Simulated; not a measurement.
**YbB6 (Pm-3m): equation of state with a fit from a Python script**

Where is the equilibrium volume of YbB6 (Pm-3m), and how stiff is it? Wanted for YbB6 (Pm-3m): an equation of state with a fit.

The COD entry's cell or inner coordinates are ideal or old and differ from later refinements, so a difference from it is no clean test against experiment.

Computed with the Python package of the program. Level of theory: DFT LDA, plane waves, PAW.

**Experimental background.**

Q: How large is the band gap?
A: Photoemission at 30 K on a potassium-dosed (110) facet of an Al-flux crystal gives 0.32 eV at X, from non-parabolic fits by eye; both bands shift rigidly on dosing, so the source takes this as the bulk gap [2]. On (001) cleaves, the valence band top lies about 250 meV below the Fermi level in one sample (18 K), and the conduction band bottom about 80 meV below it in another (20 K); allowing for their different chemical potentials, the source puts the bulk gap at probably 0.1 eV or so [1]. Joining edges from two samples, with poor kz resolution for the conduction band, may explain part of the disagreement.

Q: What are the band edges like at X?
A: With s-polarized light at 30 K, the valence band maximum is found 0.35 eV below the Fermi level [2]. Two-band k·p fits with a gap of 0.3 eV give masses of 0.12 mₑ for the valence band and, after dosing, 0.1 mₑ for the conduction band [2].

Q: Where are the 4f states, and what is the ytterbium valence?
A: The 4f peaks lie about 1 and 2.3 eV below the Fermi level at 6 K [1], and at 1.05 and 2.3 eV at 30 K [2]. These are energies of the ionized 4f¹³ final state, so ground-state f eigenvalues need not match them. X-ray absorption under pressure shows the Yb²⁺ L₃ peak at 8939.8 eV and no visible Yb³⁺ peak, which points to mainly divalent ytterbium [3].

Q: What does pressure do?
A: Four-probe resistance of an Al-flux crystal indicates a change from insulator to metal near 10 GPa and back to an insulator near 15 GPa [3].

Q: What is the lattice parameter?
A: An experimental value quoted from earlier work is 4.1792 Å [2]. This is unusually large; most reported values are smaller by roughly 0.03 Å.

Sources

[1] "Angle-resolved Photoemission Spectroscopy Study on the Surface States of the Correlated Topological Insulator YbB6" (2014, arXiv:1404.6217)
[2] "Electronic structure of YbB$_{6}$: Is it a Topological Insulator or not?" (2015, arXiv:1508.07212)
[3] "Pressure-induced quantum phase transitions in topological insulator YbB6" (2015, arXiv:1501.03901)

The runs below aren't set against these values.

## Step 1: Starting point

It takes space group Pm-3m (No. 221, cubic). Conventional cell: a = 4.144 Å, b = 4.144 Å, c = 4.144 Å, α = 90.00°, β = 90.00°, γ = 90.00°. Yb (site symmetry m-3m) has 24 B at 3.05 Å as nearest neighbours. B (site symmetry 4mm) has 5 B at 1.72 Å as nearest neighbours.

The script holds or builds the structure itself.

## Step 2: Script

File eos_ybb6.py:

```python
import warnings

import dft as az
import numpy as np
from scipy.optimize import curve_fit

vectors0 = np.array([
    [4.1444, 0.0, 0.0],
    [0.0, 4.1444, 0.0],
    [0.0, 0.0, 4.1444],
])
sites = [
    ("Yb", [0.0, 0.0, 0.0]),
    ("B", [0.207, 0.5, 0.5]),
    ("B", [0.5, 0.207, 0.5]),
    ("B", [0.793, 0.5, 0.5]),
    ("B", [0.5, 0.793, 0.5]),
    ("B", [0.5, 0.5, 0.207]),
    ("B", [0.5, 0.5, 0.793]),
]


def build(cell):
    crystal = az.Crystal(lattice=az.Lattice.of(cell))
    for symbol, position in sites:
        crystal = crystal.atom(symbol, position)
    return crystal

def vinet(v, e0, v0, b0, b1):
    eta = (v / v0) ** (1 / 3)
    return e0 + 2 * b0 * v0 / (b1 - 1) ** 2 * (2 - (5 + 3 * b1 * (eta - 1) - 3 * eta) * np.exp(-1.5 * (b1 - 1) * (eta - 1)))


def main() -> None:
    warnings.simplefilter("ignore", az.DeckWarning)

    volumes, energies = [], []
    for scale in np.linspace(0.9, 1.1, 9):
        cell = vectors0 * scale ** (1 / 3)
        base = build(cell).calculation()
        base = base.basis(34 * az.Ry)
        base = base.functional("LDA").occupations("Fermi-Dirac")
        base = base.kpoints(7, 7, 7)
        data = base.run(threads=1, backend="cpu").report
        volumes.append(abs(np.linalg.det(cell)) / len(sites))
        energies.append(data["free_energy_ev"] / len(sites))
        print(f"V = {volumes[-1]:8.4f} A^3/atom  F = {energies[-1]:.5f} eV/atom")

    guess = (min(energies), volumes[int(np.argmin(energies))], 0.5, 4.5)
    (e0, v0, b0, b1), _ = curve_fit(vinet, np.array(volumes), np.array(energies), p0=guess, maxfev=20000)
    print(f"Vinet fit: V0 = {v0:.4f} A^3/atom, B0 = {160.21766 * b0:.1f} GPa, B1 = {b1:.2f}")
    print("largest residual", round(1000 * float(np.abs(vinet(np.array(volumes), e0, v0, b0, b1) - energies).max()), 3), "meV/atom")


if __name__ == "__main__":
    main()
```

## Step 3: The input behind the calls

The package turns the script's settings into the engine's input (first run):

```yaml
crystal:
  lattice:
    - [4.001374205559572, 0.0, 0.0]
    - [0.0, 4.001374205559572, 0.0]
    - [0.0, 0.0, 4.001374205559572]
  atoms:
    - { symbol: Yb, position: [0.0, 0.0, 0.0] }
    - { symbol: B, position: [0.207, 0.5, 0.5] }
    - { symbol: B, position: [0.5, 0.207, 0.5] }
    - { symbol: B, position: [0.793, 0.5, 0.5] }
    - { symbol: B, position: [0.5, 0.793, 0.5] }
    - { symbol: B, position: [0.5, 0.5, 0.207] }
    - { symbol: B, position: [0.5, 0.5, 0.793] }
basis:
  ecutwfc: 462.593566181796
kpoints:
  mp_grid:
    grid: [7, 7, 7]
hamiltonian:
  xc: lda
scf:
  occupations:
    method: fermi_dirac
```

## Step 4: The run

Run with:

```sh
$ python eos_ybb6.py
```

The log of the run:

```text
V =   9.1523 A^3/atom  F = -2065.98940 eV/atom
V =   9.4065 A^3/atom  F = -2066.00214 eV/atom
V =   9.6607 A^3/atom  F = -2066.00680 eV/atom
V =   9.9150 A^3/atom  F = -2066.00430 eV/atom
V =  10.1692 A^3/atom  F = -2065.99543 eV/atom
V =  10.4234 A^3/atom  F = -2065.98092 eV/atom
V =  10.6777 A^3/atom  F = -2065.96137 eV/atom
V =  10.9319 A^3/atom  F = -2065.93735 eV/atom
V =  11.1861 A^3/atom  F = -2065.90937 eV/atom
Vinet fit: V0 = 9.6945 A^3/atom, B0 = 169.3 GPa, B1 = 3.50
largest residual 0.008 meV/atom
```

Run time: 26 s. Hardware: 1 thread of Arm Neoverse V1, shared host; peak memory 0.47 GiB.

## Step 5: What changed from run to run

The engine's inputs for some of the other runs:

Run 3, against run 1:

```diff
@@ -3,3 +3,3 @@
-    - [4.001374205559572, 0.0, 0.0]
-    - [0.0, 4.001374205559572, 0.0]
-    - [0.0, 0.0, 4.001374205559572]
+    - [4.074142359434015, 0.0, 0.0]
+    - [0.0, 4.074142359434015, 0.0]
+    - [0.0, 0.0, 4.074142359434015]
```

Run 4, against run 1:

```diff
@@ -3,3 +3,3 @@
-    - [4.001374205559572, 0.0, 0.0]
-    - [0.0, 4.001374205559572, 0.0]
-    - [0.0, 0.0, 4.001374205559572]
+    - [4.109571462611101, 0.0, 0.0]
+    - [0.0, 4.109571462611101, 0.0]
+    - [0.0, 0.0, 4.109571462611101]
```

Run 7, against run 1:

```diff
@@ -3,3 +3,3 @@
-    - [4.001374205559572, 0.0, 0.0]
-    - [0.0, 4.001374205559572, 0.0]
-    - [0.0, 0.0, 4.001374205559572]
+    - [4.212353061183479, 0.0, 0.0]
+    - [0.0, 4.212353061183479, 0.0]
+    - [0.0, 0.0, 4.212353061183479]
```

## Step 6: What each run gave

From the records of these 9 runs:

```tsv
run	volume (Å³/atom)	energy from run 3 (meV/atom)	SCF cycles	CPU time (s)
1	9.152	17.40	7	2.6
2	9.407	4.66	7	2.4
3	9.661	0.00	9	2.7
4	9.915	2.50	7	2.4
5	10.169	11.37	8	2.6
6	10.423	25.89	8	2.4
7	10.678	45.43	8	2.6
8	10.932	69.45	8	2.9
9	11.186	97.44	8	2.9
```

Energies are free energies F = E - TS of the smeared occupations. 

## Step 7: Summary of results

| quantity | value |
| --- | --- |
| runs compared | 9 |
| range of energy | 97.44 meV/atom |
| lowest point, volume (Å³/atom) | 9.661 |
| equilibrium volume (fit) | 9.69 Å³/atom |
| bulk modulus (fit) | 169 GPa |

A third-order Birch-Murnaghan fit through the 9 points (the script's own form differs a little) has its minimum at 9.69 Å³ an atom, 4.7 % below the typed cell, with a bulk modulus of 169 GPa and dB/dP = 3.5. From that minimum the energy rises by 17.5 meV an atom on the compressed side and 97.5 meV on the expanded side. What to keep in mind:
- Semilocal functionals put the nearly full 4f shell of Yb too close to the Fermi level.
- Shape and fractional positions are held along the curve, so the bulk modulus is an upper value where they are free to relax.
- Of the deposited cell: the entry's cell lengths or inner coordinates differ somewhat from later room-temperature determinations.
